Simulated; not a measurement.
# NbIr3: stress in a strained cell

Aim: deform NbIr3 (equal xy, yz and zx engineering shear strains of -1 %) and compute stress, forces and field gradients with LAPW, PAW and all-electron datasets made for the crystal.

Program: an electronic-structure code. Level of theory: DFT LDA, scalar-relativistic. These are calculated values, not measurements.

## Step 1: Starting point

Symmetry: Pm-3m, No. 221, cubic system. The conventional cell has a = 3.890 Å, b = 3.890 Å, c = 3.890 Å, α = 90.00°, β = 90.00°, γ = 90.00°. Nb (site symmetry m-3m) has 12 Ir at 2.75 Å in its first shell of neighbours. Ir (site symmetry 4/mmm) has 8 Ir at 2.75 Å and 4 Nb at 2.75 Å in its first shell of neighbours.

As a file:

```
CELL_PARAMETERS angstrom
3.89000 0.00000 0.00000
0.00000 3.89000 0.00000
0.00000 0.00000 3.89000
ATOMIC_POSITIONS crystal
Nb 0.00000 0.00000 0.00000
Ir 0.00000 0.50000 0.50000
Ir 0.50000 0.00000 0.50000
Ir 0.50000 0.50000 0.00000
```

Atoms are numbered in the order of the input: Nb1, Ir2, Ir3, Ir4.

## Step 2: After the deformation

Space group Pm-3m before, R-3m after.

## Step 3: Full-potential LAPW

input.yaml reads:

```yaml
crystal:
  lattice:
    - [3.89, -0.01945, -0.01945]
    - [-0.01945, 3.89, -0.01945]
    - [-0.01945, -0.01945, 3.89]
  atoms:
    - { symbol: Nb, position: [0.0, 0.0, 0.0] }
    - { symbol: Ir, position: [0.0, 0.5, 0.5] }
    - { symbol: Ir, position: [0.5, 0.0, 0.5] }
    - { symbol: Ir, position: [0.5, 0.5, 0.0] }
kpoints:
  mp_grid: { grid: [9, 9, 9] }
  band_path:
    path:
      - [0.0, 0.0, 0.0]
      - [0.5, 0.0, 0.0]
      - [0.5, -0.5, 0.5]
      - [0.4901240068, -0.5098759932, 0.4901240068]
      - [0.4901240068, 0.4901240068, 0.4901240068]
      - [0.0, 0.0, 0.0]
      - [0.5, -0.5, 0.0]
    npoints: 5
scf:
  occupations: { method: fermi_dirac, width: 0.03 }
hamiltonian:
  xc: lda
  pseudopotentials: { kind: all_electron, lapw: { basis_error: 0.001 } }
output:
  forces: true
  stress: true
  eigenvalues: true
```

Run with:

```
> dft run input.yaml --threads 1 --pin off --max-ram 4096MiB --backend cpu --events-out ev --progress --plain --runs-dir out
```

Output, cut to the lines that bear on the results:

```text
LAPW: plane waves up to 8.531 Å⁻¹, error target 1.0e-3 eV per atom; small_component_spin mean_spin; Nb in spheres of 1.368 Å, 29 of its electrons in bands, Dirac shells []; Ir in spheres of 1.368 Å, 41 of its electrons in bands, Dirac shells []
[...]
Pseudopotentials: kind: all_electron
Pseudopotential: Nb, LAPW, valence charge 29, Koelling and Harmon's equation, gaussian nucleus
Pseudopotential: Ir, LAPW, valence charge 41, Koelling and Harmon's equation, gaussian nucleus
Functional definition: SPW92
[...]
Crystal: 4 atoms, lattice volume = 58.859 Å³
Basis set: ecut = 277.2695811948041 eV, 619 PW (Γ), exchange–correlation at level 2
Bands: 92, of which v1, the nominal top of the filled ones, is band 76 counted from 1 (75 counted from 0)
Symmetry: 12 space group operations
Space group: R-3m (ITA 166), of the structure as read, at distance tolerance 3.9e-5 Å
k-points: 85 of 729
[...]
SCF iter   1: F=—  HF=-1558103.508788 eV  |F-HF|=—  |Δ(HF+E_count)|=         —  Δρ=6.32e-2  dr2=4.74e0  ethr=3.12e-3  ⟨swp⟩=2.0  Hψ=47501  notcnv=0
[...]
the basis was enlarged: its passes take 1.4 MiB over the memory plan, 1 of 1 planned eigensolver slots
[...]
SCF iter  12: F=-1558101.373107 eV  HF=-1558101.373107 eV  |F-HF|=8.57e-8  |Δ(HF+E_count)|=   3.59e-8  Δρ=5.54e-6  dr2=4.69e-8  ethr=9.70e-11  ⟨swp⟩=2.0  Hψ=22900  notcnv=0
[...]
NSCF: frozen V_eff on 31 k-points
SCF converged after 12 iterations
Free energy (F): -1558101.373107 eV
[...]
E sigma→0 (E₀):  -1558101.371193 eV
Entropy (-TS):   -0.003827 eV (-0.957 meV/atom)
Fermi energy:    28.858598 eV
[...]
--- Forces (eV/Å), atoms counted from 1 ---
  atom   1  Nb    -0.00000000    -0.00000000     0.00000000
  atom   2  Ir     0.00000000     0.00000000    -0.00000000
  atom   3  Ir    -0.00000000    -0.00000000     0.00000000
  atom   4  Ir    -0.00000000     0.00000000    -0.00000000
[...]
--- Stress (GPa, compression-positive) ---
       -7.511327       2.575748       2.575748
        2.575748      -7.511327       2.575748
        2.575748       2.575748      -7.511327
  P = ⅓ Tr σ = -7.5113 GPa (-75.113 kbar)
--- Band table (eV; the first three rows and the last of 85) ---
[...]
```

Run time: 3.2 min. Hardware: 1 thread of Intel Xeon Platinum 8259CL at 2.50GHz (Skylake/Cascade Lake), shared host; peak memory 1.3 GiB.

In short: pressure -7.51 GPa; no gap.

## Step 4: PAW with frozen cores

input.yaml reads:

```yaml
crystal:
  lattice:
    - [3.89, -0.01945, -0.01945]
    - [-0.01945, 3.89, -0.01945]
    - [-0.01945, -0.01945, 3.89]
  atoms:
    - { symbol: Nb, position: [0.0, 0.0, 0.0] }
    - { symbol: Ir, position: [0.0, 0.5, 0.5] }
    - { symbol: Ir, position: [0.5, 0.0, 0.5] }
    - { symbol: Ir, position: [0.5, 0.5, 0.0] }
kpoints:
  mp_grid: { grid: [9, 9, 9] }
scf:
  occupations: { method: fermi_dirac, width: 0.03 }
hamiltonian:
  xc: lda
  pseudopotentials: { kind: paw }
output:
  forces: true
  stress: true
  eigenvalues: true
  efg: { contact_densities: true }
```

Run with:

```
> dft run input.yaml --threads 1 --pin off --max-ram 4096MiB --backend cpu --events-out ev --progress --plain --runs-dir out
```

Output, cut to the lines that bear on the results:

```text
Nb, Ir: output.efg is read without spin–orbit coupling, which moves field gradients at and beside such atoms by some per cent and up to a factor of two; PAW files take it under magnetization.noncollinear and magnetization.spin_orbit
[...]
Pseudopotentials: kind: paw
Pseudopotential: Nb, paw, valence charge 13, recommended cutoff 420 eV (normal)
Pseudopotential: Ir, paw, valence charge 17, recommended cutoff 420 eV (normal)
[... 1 set-up line as earlier in the session ...]
[...]
Crystal: 4 atoms, lattice volume = 58.859 Å³
Basis set: ecut = 420 eV, 1177 PW (Γ)
Bands: 39, of which v1, the nominal top of the filled ones, is band 32 counted from 1 (31 counted from 0)
[... 2 set-up lines as earlier in the session ...]
k-points: 85 of 729
[...]
--- Stress (GPa, compression-positive) ---
       -7.534320       2.576299       2.576299
        2.576299      -7.534320       2.576299
        2.576299       2.576299      -7.534320
  P = ⅓ Tr σ = -7.5343 GPa (-75.343 kbar)
--- PAW observables at the nuclei: V_zz in 10²¹ V/m², potentials from the cell's mean, atoms counted from 1 ---
  atom   1  Nb V_zz =    -0.780804   η = 0.0000   by run symmetry: allowed
            electrostatic potential = -6153.219969 V   contact ρ = 538589.504860 e/Å³
  atom   2  Ir V_zz =    -2.751343   η = 0.7631   by run symmetry: allowed
            electrostatic potential = -15796.072644 V   contact ρ = 11123809.401962 e/Å³
  atom   3  Ir V_zz =    -2.751343   η = 0.7631   by run symmetry: allowed
            electrostatic potential = -15796.072644 V   contact ρ = 11123809.401962 e/Å³
  atom   4  Ir V_zz =    -2.751343   η = 0.7631   by run symmetry: allowed
            electrostatic potential = -15796.072644 V   contact ρ = 11123809.401962 e/Å³
--- Band table (eV; the first three rows and the last of 85) ---
[...]
```

Wall time 10 s (1 thread of Intel Xeon Platinum 8259CL at 2.50GHz (Skylake/Cascade Lake), shared host); peak memory 0.54 GiB.

Read from it: pressure -7.53 GPa; no gap; Vzz Nb1 -0.78 (η = 0.00), Ir2 -2.75 (η = 0.76) (10²¹ V/m²).

## Step 5: Datasets made for this crystal

Edit input.yaml of step 4 so:

```diff
@@ -16,3 +16,3 @@
   xc: lda
-  pseudopotentials: { kind: paw }
+  pseudopotentials: { kind: all_electron, datasets: crystal }
 output:
```

Run with:

```
> dft run input.yaml --threads 1 --pin off --max-ram 4096MiB --backend cpu --events-out ev --progress --plain --runs-dir out
```

Output, cut to the lines that bear on the results:

```text
[...]
band count auto-derived: 41 (N_el = 64.0; filled up to band 32; 39 by the electrons, moments and atoms)
Nb, Ir: output.efg is read without spin–orbit coupling, which moves field gradients at and beside such atoms by some per cent and up to a factor of two; PAW files take it under magnetization.noncollinear and magnetization.spin_orbit
[...]
[... 1 set-up line as earlier in the session ...]
Pseudopotential: Nb, paw, valence charge 13, recommended cutoff 260 eV (normal), Koelling and Harmon's equation, gaussian nucleus
Pseudopotential: Ir, paw, valence charge 17, recommended cutoff 260 eV (normal), Koelling and Harmon's equation, gaussian nucleus
[... 1 set-up line as earlier in the session ...]
[...]
Crystal: 4 atoms, lattice volume = 58.859 Å³
Basis set: ecut = 260 eV, 575 PW (Γ)
Bands: 41, of which v1, the nominal top of the filled ones, is band 32 counted from 1 (31 counted from 0)
[...]
--- Stress (GPa, compression-positive) ---
       -7.512208       2.575851       2.575851
        2.575851      -7.512208       2.575851
        2.575851       2.575851      -7.512208
  P = ⅓ Tr σ = -7.5122 GPa (-75.122 kbar)
--- PAW observables at the nuclei: V_zz in 10²¹ V/m², potentials from the cell's mean, atoms counted from 1 ---
  atom   1  Nb V_zz =    -0.812606   η = 0.0000   by run symmetry: allowed
            electrostatic potential = -6149.173201 V   contact ρ = 538638.437286 e/Å³
  atom   2  Ir V_zz =    -2.761763   η = 0.7515   by run symmetry: allowed
            electrostatic potential = -15789.641246 V   contact ρ = 11117233.588870 e/Å³
  atom   3  Ir V_zz =    -2.761763   η = 0.7515   by run symmetry: allowed
            electrostatic potential = -15789.641247 V   contact ρ = 11117233.588884 e/Å³
  atom   4  Ir V_zz =    -2.761763   η = 0.7515   by run symmetry: allowed
            electrostatic potential = -15789.641246 V   contact ρ = 11117233.588851 e/Å³
--- Band table (eV; the first three rows and the last of 85) ---
[...]
```

Run time: 63 s. Hardware: 1 thread of Intel Xeon Platinum 8259CL at 2.50GHz (Skylake/Cascade Lake), shared host; peak memory 1.1 GiB.

This run gives: pressure -7.51 GPa; no gap; Vzz Nb1 -0.81 (η = 0.00), Ir2 -2.76 (η = 0.75) (10²¹ V/m²).

## Step 6: Side by side

Stress (GPa, compression positive):

```tsv
method	xx	yy	zz	yz	xz	xy
LAPW	-7.51	-7.51	-7.51	2.58	2.58	2.58
PAW	-7.53	-7.53	-7.53	2.58	2.58	2.58
crystal datasets	-7.51	-7.51	-7.51	2.58	2.58	2.58
```

| method | pressure (GPa) | Vzz Nb1 (10²¹ V/m²) | Vzz Ir2 (10²¹ V/m²) | SCF cycles, by the record's count |
| --- | --- | --- | --- | --- |
| LAPW | -7.51 | – | – | 12 |
| PAW | -7.53 | -0.78 | -2.75 | 6 |
| crystal datasets | -7.51 | -0.81 | -2.76 | 11 |

## Step 7: What came out

```
                                 quantity                                              value
                                 pressure  LAPW -7.51, PAW -7.53, crystal datasets -7.51 GPa
largest shear or deviatoric stress (LAPW)                                           2.58 GPa
```

**Reading.** The largest part of the stress beyond the pressure is 2.58 GPa in size; the atoms are carried along and not relaxed. No run of the undeformed cell stands beside it, so pressure and stress hold what the given cell had before the change, as far as its symmetry allows. PAW: stress within 0.03 GPa of LAPW. Crystal datasets: stress within 0.01 GPa of LAPW. Spin-orbit coupling is left out, though the cell holds Ir; in elements this heavy it can shift bands and gaps by tenths of an eV.
